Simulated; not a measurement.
# CH₆O₃SeZr: single points with varied inputs, part 2 of 2

Gaussian basis; the settings change from run to run.

### Step 7. wPBEh/def2-TZVPP

This run has a grid of angular degree 11.

File in.yaml:

```yaml
crystal:
  periodic: [false, false, false]
  atoms:
    - {symbol: C, position_ang: [-0.039119, -2.291915, -0.375744]}
    - {symbol: Se, position_ang: [1.571044, -1.157399, -0.315893]}
    - {symbol: Zr, position_ang: [0.247374, 1.026744, 0.164733]}
    - {symbol: O, position_ang: [-1.003573, 1.264112, -1.278908]}
    - {symbol: O, position_ang: [-0.728887, 0.800322, 1.801368]}
    - {symbol: O, position_ang: [1.560544, 2.417607, 0.252690]}
    - {symbol: H, position_ang: [-0.808365, -1.841321, -1.001652]}
    - {symbol: H, position_ang: [0.259376, -3.243550, -0.811837]}
    - {symbol: H, position_ang: [-0.418214, -2.456084, 0.630932]}
    - {symbol: H, position_ang: [-1.330610, 1.608763, -2.104776]}
    - {symbol: H, position_ang: [-1.397723, 0.725508, 2.474598]}
    - {symbol: H, position_ang: [2.088161, 3.147213, 0.564489]}
basis:
  gaussian: {orbitals: def2-TZVPP, final_grid: {core_spheres: 5, valence_spheres: 4, degree: 11}}
hamiltonian: {xc: {name: wPBEh}}
output: {forces: true}
```

On the command line:

```bash
dft run in.yaml --threads 2 --pin off --events-out ev --progress --plain --max-ram 32768MiB --backend cuda --devices 0, --max-vram 18GiB
```

What it wrote, cut to the lines that bear on the results:

```text
Functional definition: wPBEh
  name "wPBEh"
  cite "Heyd, Scuseria & Ernzerhof, J. Chem. Phys. 118, 8207 (2003) doi:10.1063/1.1564060"
  cite "Krukau, Vydrov, Izmaylov & Scuseria, J. Chem. Phys. 125, 224106 (2006) doi:10.1063/1.2404663"
  cite "Heyd & Scuseria, J. Chem. Phys. 120, 7274 (2004) doi:10.1063/1.1668634"
  cite "Ernzerhof & Perdew, J. Chem. Phys. 109, 3313 (1998) doi:10.1063/1.476928"
  cite "Perdew, Burke & Ernzerhof, Phys. Rev. Lett. 77, 3865 (1996) doi:10.1103/PhysRevLett.77.3865"
  parent pbe
[...]
1789 factors; their error is unknown
140 factors; integrals over basis functions are off by at most 5.7e-7 eV
[...]
mean field -73900.61900560 eV, -2715.7976568172 hartree, gradient 7.0e-5 eV, S^2 0.000000; 0 other end points of the search recorded, 0 dependent functions left out
[...]
Atom 2 at     0.247374     1.026744     0.164733 Å, force     0.101316     0.032328     0.011097 eV/Å
Atom 3 at    -1.003573     1.264112    -1.278908 Å, force     0.028529     0.037833    -0.112910 eV/Å
Atom 4 at    -0.728887     0.800322     1.801368 Å, force    -0.034169    -0.005497     0.147258 eV/Å
Atom 5 at     1.560544     2.417607     0.252690 Å, force    -0.040812     0.182038     0.050074 eV/Å
Atom 6 at    -0.808365    -1.841321    -1.001652 Å, force    -0.001580     0.006951     0.079031 eV/Å
Atom 7 at     0.259376    -3.243550    -0.811837 Å, force     0.032590     0.107593     0.030724 eV/Å
Atom 8 at    -0.418214    -2.456084     0.630932 Å, force    -0.078037    -0.026866     0.021327 eV/Å
Atom 9 at    -1.330610     1.608763    -2.104776 Å, force    -0.008030    -0.036414     0.032479 eV/Å
Atom 10 at    -1.397723     0.725508     2.474598 Å, force     0.047343    -0.004999    -0.061206 eV/Å
Atom 11 at     2.088161     3.147213     0.564489 Å, force    -0.019329    -0.053719    -0.049902 eV/Å
Dipole moment:    -0.475651     0.447169     0.112268 e Å
```

Wall time 11 s (1 × H100 (card shared with other runs) with 2 threads of AMD EPYC 7R13, shared host); peak host memory 0.93 GiB.

Largest force 0.195 eV/Å, dipole 3.18 D.

### Step 8. r2SCANh/ANO-RCC-VTZP

in.yaml: that of step 7 with these lines changed.

```diff
@@ -16,4 +16,4 @@
 basis:
-  gaussian: {orbitals: def2-TZVPP, final_grid: {core_spheres: 5, valence_spheres: 4, degree: 11}}
-hamiltonian: {xc: {name: wPBEh}}
+  gaussian: {orbitals: ANO-RCC-VTZP}
+hamiltonian: {xc: {name: r2SCANh}}
 output: {forces: true}
```

Launched as before.

What it wrote, cut to the lines that bear on the results:

```text
Functional definition: r2SCANh
  name "r2SCANh"
  cite "Bursch, Neugebauer, Ehlert & Grimme, J. Chem. Phys. 156, 134105 (2022) doi:10.1063/5.0086040"
  cite "Furness, Kaplan, Ning, Perdew & Sun, J. Phys. Chem. Lett. 11, 8208 (2020) doi:10.1021/acs.jpclett.0c02405"
  cite "Furness, Kaplan, Ning, Perdew & Sun, J. Phys. Chem. Lett. 11, 9248 (2020) doi:10.1021/acs.jpclett.0c03077"
  parent r2scan
[...]
2279 factors; their error is unknown
[...]
mean field -171322.78316227 eV, -6295.9961544602 hartree, gradient 2.2e-5 eV, S^2 0.000000; 0 other end points of the search recorded, 0 dependent functions left out
[...]
reference -171322.78318982 eV, -6295.9961554726 hartree; 55, 55 occupied and 260, 260 virtual orbitals, 2279 factors
Total energy: -171322.78318982 eV, -6295.9961554726 hartree
Relativity: scalar
[...]
Atom 2 at     0.247374     1.026744     0.164733 Å, force     0.040144    -0.064370    -0.019030 eV/Å
Atom 3 at    -1.003573     1.264112    -1.278908 Å, force    -0.047219     0.030723    -0.077954 eV/Å
Atom 4 at    -0.728887     0.800322     1.801368 Å, force    -0.070341    -0.010391     0.073262 eV/Å
Atom 5 at     1.560544     2.417607     0.252690 Å, force     0.056302     0.068645     0.021945 eV/Å
Atom 6 at    -0.808365    -1.841321    -1.001652 Å, force     0.072633    -0.034956     0.055802 eV/Å
Atom 7 at     0.259376    -3.243550    -0.811837 Å, force    -0.012506     0.102225     0.040677 eV/Å
Atom 8 at    -0.418214    -2.456084     0.630932 Å, force     0.041736     0.020455    -0.091282 eV/Å
Atom 9 at    -1.330610     1.608763    -2.104776 Å, force     0.032299    -0.024647     0.074763 eV/Å
Atom 10 at    -1.397723     0.725508     2.474598 Å, force     0.056457     0.010976    -0.062034 eV/Å
Atom 11 at     2.088161     3.147213     0.564489 Å, force    -0.054564    -0.065940    -0.024096 eV/Å
Dipole moment:    -0.465706     0.430450     0.108175 e Å
```

It took 13 s on 1 × H100 (card shared with other runs) with 2 threads of AMD EPYC 7R13, shared host; peak host memory 1.4 GiB.

Largest force 0.201 eV/Å, dipole 3.09 D.

### Step 9. BHLYP/def2-SVP

Set apart from the defaults: unrestricted orbitals, high accuracy, the search for lower states set to full.

in.yaml: that of step 8 with these lines changed.

```diff
@@ -16,4 +16,6 @@
 basis:
-  gaussian: {orbitals: ANO-RCC-VTZP}
-hamiltonian: {xc: {name: r2SCANh}}
-output: {forces: true}
+  gaussian: {orbitals: def2-SVP}
+magnetization: {spin_polarized: true, initial_magnetization: 0}
+hamiltonian: {xc: {name: BHLYP}}
+accuracy: high
+scf: {lower_state_search: full}
```

On the command line:

```bash
dft run in.yaml --threads 2 --pin off --events-out ev --progress --plain --max-ram 32768MiB --backend cpu
```

What it wrote, cut to the lines that bear on the results:

```text
Functional definition: BHLYP
  name "BHLYP"
  cite "Becke, J. Chem. Phys. 98, 1372 (1993) doi:10.1063/1.464304"
  cite "Becke, Phys. Rev. A 38, 3098 (1988) doi:10.1103/PhysRevA.38.3098"
  cite "Lee, Yang & Parr, Phys. Rev. B 37, 785 (1988) doi:10.1103/PhysRevB.37.785"
[...]
3294 factors; integrals over basis functions are off by at most 9.6e-9 eV
[...]
mean field -73892.17588041 eV, -2715.4873776894 hartree, gradient 7.8e-8 eV, S^2 0.000000; 5 other end points of the search recorded, 0 dependent functions left out
reference -73892.17591639 eV, -2715.4873790117 hartree; 41, 41 occupied and 108, 108 virtual orbitals, 3294 factors
Total energy: -73892.17591639 eV, -2715.4873790117 hartree
```

Wall time 72 s (2 threads of AMD EPYC 7R13, shared host); peak memory 1.3 GiB.

⟨S²⟩ 0.000.

### Step 10. CAM-B3LYP/def2-TZVPP

Set apart from the defaults: atoms shaken by 0.03 Å.

File in.yaml:

```yaml
crystal:
  periodic: [false, false, false]
  atoms:
    - {symbol: C, position_ang: [0.004581, -2.261707, -0.392382]}
    - {symbol: Se, position_ang: [1.564869, -1.171830, -0.272072]}
    - {symbol: Zr, position_ang: [0.288468, 1.021868, 0.168763]}
    - {symbol: O, position_ang: [-1.011974, 1.279740, -1.311479]}
    - {symbol: O, position_ang: [-0.780191, 0.768036, 1.836527]}
    - {symbol: O, position_ang: [1.544678, 2.406920, 0.265940]}
    - {symbol: H, position_ang: [-0.821265, -1.873202, -0.960502]}
    - {symbol: H, position_ang: [0.218253, -3.295077, -0.819586]}
    - {symbol: H, position_ang: [-0.366340, -2.462338, 0.634531]}
    - {symbol: H, position_ang: [-1.331746, 1.562328, -2.143920]}
    - {symbol: H, position_ang: [-1.384573, 0.712913, 2.466140]}
    - {symbol: H, position_ang: [2.108504, 3.153993, 0.551832]}
basis:
  gaussian: {orbitals: def2-TZVPP}
hamiltonian: {xc: {name: CAM-B3LYP}}
output: {forces: true}
```

On the command line:

```bash
dft run in.yaml --threads 2 --pin off --events-out ev --progress --plain --max-ram 32768MiB --backend cuda --devices 0, --max-vram 18GiB
```

What it wrote, cut to the lines that bear on the results:

```text
Functional definition: CAM-B3LYP
  name "CAM-B3LYP"
  cite "Yanai, Tew & Handy, Chem. Phys. Lett. 393, 51 (2004) doi:10.1016/j.cplett.2004.06.011"
  cite "Iikura, Tsuneda, Yanai & Hirao, J. Chem. Phys. 115, 3540 (2001) doi:10.1063/1.1383587"
  cite "Becke, Phys. Rev. A 38, 3098 (1988) doi:10.1103/PhysRevA.38.3098"
  cite "Lee, Yang & Parr, Phys. Rev. B 37, 785 (1988) doi:10.1103/PhysRevB.37.785"
  cite "Vosko, Wilk & Nusair, Can. J. Phys. 58, 1200 (1980) doi:10.1139/p80-159"
[...]
  # Exact exchange under (alpha + beta erf(omega r))/r, Becke's under what is left of 1/r.
[...]
1742 factors; their error is unknown
431 factors; integrals over basis functions are off by at most 1.2e-5 eV
[...]
mean field -73915.55746868 eV, -2716.3466352095 hartree, gradient 1.4e-5 eV, S^2 0.000000; 0 other end points of the search recorded, 0 dependent functions left out
[...]
Atom 2 at     0.288468     1.021868     0.168763 Å, force    -2.894229    -0.601230     0.292688 eV/Å
Atom 3 at    -1.011974     1.279740    -1.311479 Å, force     1.234211    -0.513931     1.845105 eV/Å
Atom 4 at    -0.780191     0.768036     1.836527 Å, force     4.840096     0.584857    -5.347936 eV/Å
Atom 5 at     1.544678     2.406920     0.265940 Å, force     1.535303     1.701236     0.500610 eV/Å
Atom 6 at    -0.821265    -1.873202    -0.960502 Å, force    -0.117133     0.458259    -0.327692 eV/Å
Atom 7 at     0.218253    -3.295077    -0.819586 Å, force     0.097817     1.448357     0.395547 eV/Å
Atom 8 at    -0.366340    -2.462338     0.634531 Å, force     0.170674     0.175880    -0.633782 eV/Å
Atom 9 at    -1.331746     1.562328    -2.143920 Å, force    -0.294016     0.331022    -0.872729 eV/Å
Atom 10 at    -1.384573     0.712913     2.466140 Å, force    -3.894418    -0.339030     4.045715 eV/Å
Atom 11 at     2.108504     3.153993     0.551832 Å, force    -0.739202    -0.964449    -0.403692 eV/Å
Dipole moment:    -0.240745     0.487003     0.062893 e Å
```

It took 11 s on 1 × H100 (card shared with other runs) with 2 threads of AMD EPYC 7R13, shared host; peak host memory 0.95 GiB.

Largest force 7.237 eV/Å, dipole 2.63 D.

### Step 11. The runs in one table

```
               level  charge  multiplicity  geometry  functions  energy (eV)  time
   revPBE/def2-mTZVP       0             3    shaken        178   -73902.575  30 s
    revPBE/def2-SVPD       0             1    shaken        212   -73881.963  11 s
    B3LYP/def2-TZVPD       0             1   relaxed        308   -73918.168  14 s
     BLYP/def2-TZVPP       0             1   relaxed        312   -73914.978  12 s
     PBEsol/def2-SVP       0             1   relaxed        149   -73810.236   9 s
    wPBEh/def2-TZVPP       0             1   relaxed        312   -73900.619  11 s
r2SCANh/ANO-RCC-VTZP       0             1   relaxed        315  -171322.783  13 s
      BHLYP/def2-SVP       0             1   relaxed        149   -73892.176  72 s
CAM-B3LYP/def2-TZVPP       0             1    shaken        312   -73915.558  11 s
```

### Step 12. Results

This closing draws on all 2 parts.

| quantity | value |
| --- | --- |
| runs | 9 |
| quickest | PBEsol/def2-SVP, 9 s |
| slowest | BHLYP/def2-SVP, 72 s |
| spread of total energies, same state and geometry | 97512.5 eV |
| dipole, same state and geometry | 3.08 to 3.18 D |

BHLYP/def2-SVP took 8 times as long as PBEsol/def2-SVP. The jobs differ in tasks and options as well as level. Total energies at one charge and spin differ by 97513 eV between levels, so only differences within one level mean anything. Some of these runs are scalar-relativistic and others not, which shifts the totals of all-electron atoms past neon by eV; core potentials, where a basis has them, take the core out of the total altogether. At the PBE0-D4/def2-TZVP geometry and in the same state, runs without warnings or point charges leave forces up to 0.75 eV/Å (BLYP/def2-TZVPP), against 29.3 eV/Å where the atoms were moved. At that geometry and state the dipole changes by 3 % between the lowest and highest value.
